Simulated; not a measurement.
# C₄H₆F₄: a spread of methods and bases, part 2 of 2

Gaussian basis; the settings change from run to run. Earlier steps stand in the parts before.

### Step 7. PBEsol/def2-SVP

Set apart from the defaults: D3(BJ) dispersion, relativity set to none.

in.yaml reads:

```yaml
crystal:
  periodic: [false, false, false]
  atoms:
    - {symbol: C, position_ang: [0.154767, -1.669212, -0.447743]}
    - {symbol: C, position_ang: [0.883585, -0.421894, -0.017722]}
    - {symbol: F, position_ang: [1.145764, -0.487557, 1.345288]}
    - {symbol: C, position_ang: [0.167833, 0.883181, -0.309528]}
    - {symbol: F, position_ang: [1.077267, 1.915717, -0.223144]}
    - {symbol: C, position_ang: [-0.956237, 1.222767, 0.654341]}
    - {symbol: F, position_ang: [-1.511185, 2.398753, 0.288923]}
    - {symbol: F, position_ang: [-1.923051, 0.274822, 0.578011]}
    - {symbol: H, position_ang: [0.768023, -2.540422, -0.215167]}
    - {symbol: H, position_ang: [-0.803857, -1.766968, 0.059511]}
    - {symbol: H, position_ang: [-0.019469, -1.652135, -1.525764]}
    - {symbol: H, position_ang: [1.855114, -0.354862, -0.519567]}
    - {symbol: H, position_ang: [-0.236809, 0.867207, -1.327538]}
    - {symbol: H, position_ang: [-0.614643, 1.301301, 1.688901]}
basis:
  gaussian: {orbitals: def2-SVP}
hamiltonian: {xc: {name: PBEsol}, dispersion: d3bj, pseudopotentials: {relativity: none}}
output: {forces: true}
```

Launch:

```bash
$ dft run in.yaml --threads 2 --pin off --events-out ev --progress --plain --max-ram 32768MiB --backend cpu
```

What it wrote, cut to the lines that bear on the results:

```text
Functional definition: PBEsol
  name "PBEsol"
  cite "Perdew et al., Phys. Rev. Lett. 100, 136406 (2008) doi:10.1103/PhysRevLett.100.136406"
  cite "Perdew, Burke & Ernzerhof, Phys. Rev. Lett. 77, 3865 (1996) doi:10.1103/PhysRevLett.77.3865"
  parent pbesol
[...]
1572 factors; their error is unknown
[...]
mean field -15036.17155147 eV, -552.5691126332 hartree, gradient 5.3e-5 eV, S^2 0.000000; 0 other end points of the search recorded, 0 dependent functions left out
[...]
reference -15036.17157947 eV, -552.5691136623 hartree; 33, 33 occupied and 109, 109 virtual orbitals, 1572 factors
Total energy: -15036.27271478 eV, -552.5728303166 hartree
Atom 0 at     0.154767    -1.669212    -0.447743 Å, force     0.277435     0.427231     0.067630 eV/Å
Atom 1 at     0.883585    -0.421894    -0.017722 Å, force    -0.492246    -0.115009     0.412266 eV/Å
[...]
Atom 4 at     1.077267     1.915717    -0.223144 Å, force     0.089753     0.109486     0.047200 eV/Å
Atom 5 at    -0.956237     1.222767     0.654341 Å, force    -0.327069     0.019216    -0.626114 eV/Å
Atom 6 at    -1.511185     2.398753     0.288923 Å, force    -0.001934     0.210990    -0.068355 eV/Å
Atom 7 at    -1.923051     0.274822     0.578011 Å, force    -0.135791    -0.311028    -0.011375 eV/Å
Atom 8 at     0.768023    -2.540422    -0.215167 Å, force     0.338803    -0.511638     0.137032 eV/Å
Atom 9 at    -0.803857    -1.766968     0.059511 Å, force    -0.590399    -0.001847     0.317206 eV/Å
Atom 10 at    -0.019469    -1.652135    -1.525764 Å, force    -0.119166    -0.022769    -0.604937 eV/Å
Atom 11 at     1.855114    -0.354862    -0.519567 Å, force     0.584404     0.091811    -0.388061 eV/Å
Atom 12 at    -0.236809     0.867207    -1.327538 Å, force    -0.350810    -0.051726    -0.614731 eV/Å
Atom 13 at    -0.614643     1.301301     1.688901 Å, force     0.361550     0.004307     0.696574 eV/Å
Dipole moment:     0.065403    -0.339104    -0.259172 e Å
```

Wall time 2.4 s (2 threads of AMD EPYC 7R13, shared host).

Largest force 0.785 eV/Å, dipole 2.07 D.

### Step 8. BLYP/ANO-RCC-VTZP

Set apart from the defaults: charge +1, multiplicity 2, D4 dispersion.

Edit in.yaml of step 7 so:

```diff
@@ -18,4 +18,5 @@
 basis:
-  gaussian: {orbitals: def2-SVP}
-hamiltonian: {xc: {name: PBEsol}, dispersion: d3bj, pseudopotentials: {relativity: none}}
-output: {forces: true}
+  gaussian: {orbitals: ANO-RCC-VTZP}
+total_charge: 1
+magnetization: {spin_polarized: true, initial_magnetization: 1}
+hamiltonian: {xc: {name: BLYP}, dispersion: d4}
```

Launch:

```bash
$ dft run in.yaml --threads 2 --pin off --events-out ev --progress --plain --max-ram 32768MiB --backend cuda --devices 0, --max-vram 18GiB
```

What it wrote, cut to the lines that bear on the results:

```text
Functional definition: BLYP
  name "BLYP"
  cite "Becke, Phys. Rev. A 38, 3098 (1988) doi:10.1103/PhysRevA.38.3098"
  cite "Lee, Yang & Parr, Phys. Rev. B 37, 785 (1988) doi:10.1103/PhysRevB.37.785"
[...]
2058 factors; their error is unknown
[...]
mean field -15118.01110636 eV, -555.5766608028 hartree, gradient 1.6e-5 eV, S^2 0.750932; 8 other end points of the search recorded, 0 dependent functions left out
reference -15118.01156536 eV, -555.5766776707 hartree; 33, 32 occupied and 291, 292 virtual orbitals, 2058 factors
Total energy: -15118.56153983 eV, -555.5968888597 hartree
Relativity: scalar
```

Run time: 24 s. Hardware: 1 × H100 (card shared with other runs) with 2 threads of AMD EPYC 7R13, shared host; peak host memory 1.1 GiB.

⟨S²⟩ 0.751.

### Step 9. wB97M-V/aug-cc-pVDZ

This run has charge +1, multiplicity 2, high accuracy.

Edit in.yaml of step 8 so:

```diff
@@ -18,5 +18,7 @@
 basis:
-  gaussian: {orbitals: ANO-RCC-VTZP}
+  gaussian: {orbitals: aug-cc-pVDZ}
 total_charge: 1
 magnetization: {spin_polarized: true, initial_magnetization: 1}
-hamiltonian: {xc: {name: BLYP}, dispersion: d4}
+hamiltonian: {xc: {name: wB97M-V}}
+accuracy: high
+output: {forces: true}
```

Launch:

```bash
$ dft run in.yaml --threads 2 --pin off --events-out ev --progress --plain --max-ram 32768MiB --backend cpu
```

What it wrote:

```text
Functional definition: wB97M-V
  name "wB97M-V"
  cite "Mardirossian & Head-Gordon, J. Chem. Phys. 144, 214110 (2016) doi:10.1063/1.4952647"
  cite "Becke, J. Chem. Phys. 107, 8554 (1997) doi:10.1063/1.475007"
  cite "Vydrov & Van Voorhis, J. Chem. Phys. 133, 244103 (2010) doi:10.1063/1.3521275"
  # Of w^i u^j: cxij and so on, Table III.
  parameter omega = 0.3/bohr
  parameter cx = 0.15
  parameter cx01 = 1.007
  parameter cx10 = 0.259
  parameter css00 = 0.443
  parameter css04 = -1.437
  parameter css10 = -4.535
  parameter css20 = -3.390
  parameter css43 = 4.278
  parameter cos00 = 1.000
  parameter cos10 = 1.358
  parameter cos20 = 2.924
  parameter cos21 = -8.812
  parameter cos60 = -1.390
  parameter cos61 = 9.142
  parameter b = 6.0
  parameter c = 0.01
  gx(w, u) = 1 - cx + cx01*u + cx10*w
  gss(w, u) = css00 + css04*u^4 + css10*w + css20*w^2 + css43*w^4*u^3
  gos(w, u) = cos00 + cos10*w + (cos20 + cos21*u)*w^2 + (cos60 + cos61*u)*w^6
  exchange = spin_sum(e_x_unif_sr(omega)*gx(b97_w, b97_u_x)) + cx*exact_x_sr(omega) + exact_x_lr(omega)
  correlation = spin_sum(e_c_pw_mod_same_spin*gss(b97_w, b97_u_same))
      + integral(e_c_pw_mod_opposite_spin*gos(b97_w_opposite, b97_u_opposite)) + vv10(b, c)
4813 factors; integrals over basis functions are off by at most 3.4e-9 eV
749 factors; integrals over basis functions are off by at most 2.4e-9 eV
mean field evaluation 1: about -15091.8164 eV, gradient 4.3e1 eV
mean field evaluation 2: about -15093.7361 eV, gradient 4.0e1 eV
mean field evaluation 4: about -15098.6805 eV, gradient 1.8e0 eV
mean field evaluation 8: about -15098.8675 eV, gradient 4.3e-1 eV
mean field evaluation 16: about -15098.9115 eV, gradient 1.2e-1 eV
mean field evaluation 32: about -15098.9137 eV, gradient 1.3e-3 eV
mean field evaluation 64: about -15098.9137 eV, gradient 1.2e-7 eV
mean field -15098.91374956 eV, -554.8748458851 hartree, gradient 8.2e-8 eV, S^2 0.753244; 4 other end points of the search recorded, 0 dependent functions left out
the calculation of the forces begins
reference -15098.91376320 eV, -554.8748463864 hartree; 33, 32 occupied and 205, 206 virtual orbitals, 4813 factors
Total energy: -15098.91376320 eV, -554.8748463864 hartree
Atom 0 at     0.154767    -1.669212    -0.447743 Å, force    -0.164834     1.147479    -0.481715 eV/Å
Atom 1 at     0.883585    -0.421894    -0.017722 Å, force    -0.418456    -3.353722     2.357633 eV/Å
Atom 2 at     1.145764    -0.487557     1.345288 Å, force    -0.030344     0.389876    -0.772374 eV/Å
Atom 3 at     0.167833     0.883181    -0.309528 Å, force     2.191971     2.608936    -2.767425 eV/Å
Atom 4 at     1.077267     1.915717    -0.223144 Å, force    -0.938401    -0.746499     0.084515 eV/Å
Atom 5 at    -0.956237     1.222767     0.654341 Å, force    -3.349250     0.289940     1.778812 eV/Å
Atom 6 at    -1.511185     2.398753     0.288923 Å, force     0.860691    -0.894981    -0.265476 eV/Å
Atom 7 at    -1.923051     0.274822     0.578011 Å, force     0.812847     0.298326    -0.184474 eV/Å
Atom 8 at     0.768023    -2.540422    -0.215167 Å, force     0.274301    -0.266045     0.297935 eV/Å
Atom 9 at    -0.803857    -1.766968     0.059511 Å, force    -0.309509    -0.234333     0.284436 eV/Å
Atom 10 at    -0.019469    -1.652135    -1.525764 Å, force    -0.001914     0.011747    -0.164472 eV/Å
Atom 11 at     1.855114    -0.354862    -0.519567 Å, force     0.493765     0.768324    -0.417667 eV/Å
Atom 12 at    -0.236809     0.867207    -1.327538 Å, force    -0.019714     0.054021    -0.198926 eV/Å
Atom 13 at    -0.614643     1.301301     1.688901 Å, force     0.598847    -0.073068     0.449196 eV/Å
Dipole moment:     0.254578    -0.568919    -0.403538 e Å
```

Wall time 6.2 min (2 threads of AMD EPYC 7R13, shared host); peak memory 3.9 GiB.

Largest force 4.390 eV/Å, ⟨S²⟩ 0.753.

### Step 10. PBE-QIDH/def2-TZVPP

Set apart from the defaults: a grid of angular degree 47, the search for lower states set to light.

Edit in.yaml of step 9 so:

```diff
@@ -18,7 +18,5 @@
 basis:
-  gaussian: {orbitals: aug-cc-pVDZ}
-total_charge: 1
-magnetization: {spin_polarized: true, initial_magnetization: 1}
-hamiltonian: {xc: {name: wB97M-V}}
-accuracy: high
+  gaussian: {orbitals: def2-TZVPP, final_grid: {core_spheres: 20, valence_spheres: 16, degree: 47}}
+hamiltonian: {xc: {name: PBE-QIDH}}
+scf: {lower_state_search: light}
 output: {forces: true}
```

Launch:

```bash
$ dft run in.yaml --threads 2 --pin off --events-out ev --progress --plain --max-ram 32768MiB --backend cuda --devices 0, --max-vram 18GiB
```

What it wrote, cut to the lines that bear on the results:

```text
Functional definition: PBE-QIDH
  name "PBE-QIDH"
  cite "Brémond, Sancho-García, Pérez-Jiménez & Adamo, J. Chem. Phys. 141, 031101 (2014) doi:10.1063/1.4890314"
  cite "Perdew, Burke & Ernzerhof, Phys. Rev. Lett. 77, 3865 (1996) doi:10.1103/PhysRevLett.77.3865"
[...]
2074 factors; integrals over basis functions are off by at most 1.1e-3 eV
[...]
mean field -15085.81211852 eV, -554.3933698249 hartree, gradient 5.2e-6 eV, S^2 0.000000; 0 other end points of the search recorded, 0 dependent functions left out
8 core orbitals not correlated: weight in the atoms' cores, before any rotation towards them, 1.000 or more for the frozen orbitals, at most 0.000 for the correlated occupied ones
reference -15085.81212978 eV, -554.3933702389 hartree; 25, 25 occupied and 299, 299 virtual orbitals, 2074 factors
second order -50.29760457 eV of doubles, -0.00000000 eV of singles
[...]
Atom 4 at     1.077267     1.915717    -0.223144 Å, force    -0.215988    -0.248166     0.006587 eV/Å
Atom 5 at    -0.956237     1.222767     0.654341 Å, force    -0.086175     0.032928     0.070038 eV/Å
Atom 6 at    -1.511185     2.398753     0.288923 Å, force     0.145317    -0.337377     0.075756 eV/Å
Atom 7 at    -1.923051     0.274822     0.578011 Å, force     0.273335     0.260922    -0.008598 eV/Å
Atom 8 at     0.768023    -2.540422    -0.215167 Å, force    -0.099683     0.166038    -0.034395 eV/Å
Atom 9 at    -0.803857    -1.766968     0.059511 Å, force     0.174545     0.029732    -0.081248 eV/Å
Atom 10 at    -0.019469    -1.652135    -1.525764 Å, force     0.037134     0.014738     0.186429 eV/Å
Atom 11 at     1.855114    -0.354862    -0.519567 Å, force    -0.209856    -0.009620     0.114462 eV/Å
Atom 12 at    -0.236809     0.867207    -1.327538 Å, force     0.087754     0.004552     0.216238 eV/Å
Atom 13 at    -0.614643     1.301301     1.688901 Å, force    -0.088747    -0.019806    -0.259767 eV/Å
Dipole moment:     0.083352    -0.395716    -0.296711 e Å
```

Wall time 17 s (1 × H100 (card shared with other runs) with 2 threads of AMD EPYC 7R13, shared host); peak host memory 1.9 GiB.

Largest force 0.378 eV/Å, dipole 2.41 D.

### Step 11. The runs in one table

```
              level  charge  multiplicity  geometry  functions  energy (eV)     time
     B97/def2-mTZVP       0             1   relaxed        170   -15114.043      7 s
 HSE06/x2c-TZVPPall       0             3    shaken        332   -15105.053     14 s
     SVWN5/def2-SVP       1             2   relaxed        142   -14983.328    3.7 s
      revPBE/6-31G*       1             2   relaxed        132   -15098.112    7.5 s
  B2PLYP/def2-TZVPP       0             1   relaxed        332   -15110.235      8 s
    PBEsol/def2-SVP       0             1   relaxed        142   -15036.273    2.4 s
  BLYP/ANO-RCC-VTZP       1             2   relaxed        324   -15118.562     24 s
wB97M-V/aug-cc-pVDZ       1             2   relaxed        238   -15098.914  6.2 min
PBE-QIDH/def2-TZVPP       0             1   relaxed        332   -15102.578     17 s
```

### Step 12. Outcome

What follows sums up all 2 parts.

| quantity | value |
| --- | --- |
| runs | 9 |
| quickest | PBEsol/def2-SVP, 2.4 s |
| slowest | wB97M-V/aug-cc-pVDZ, 6.2 min |
| spread of total energies, same state and geometry | 77.8 eV |
| dipole, same state and geometry | 2.07 to 2.41 D |

What this shows: wB97M-V/aug-cc-pVDZ took 157 times as long as PBEsol/def2-SVP. The jobs differ in tasks and options as well as level. The totals spread over 78 eV; they can't be compared across methods or bases. At the PBE0-D4/def2-TZVP geometry and in the same state, runs without warnings or point charges leave forces up to 0.78 eV/Å (PBEsol/def2-SVP). At that geometry and state the dipole changes by 16 % between the lowest and highest value.
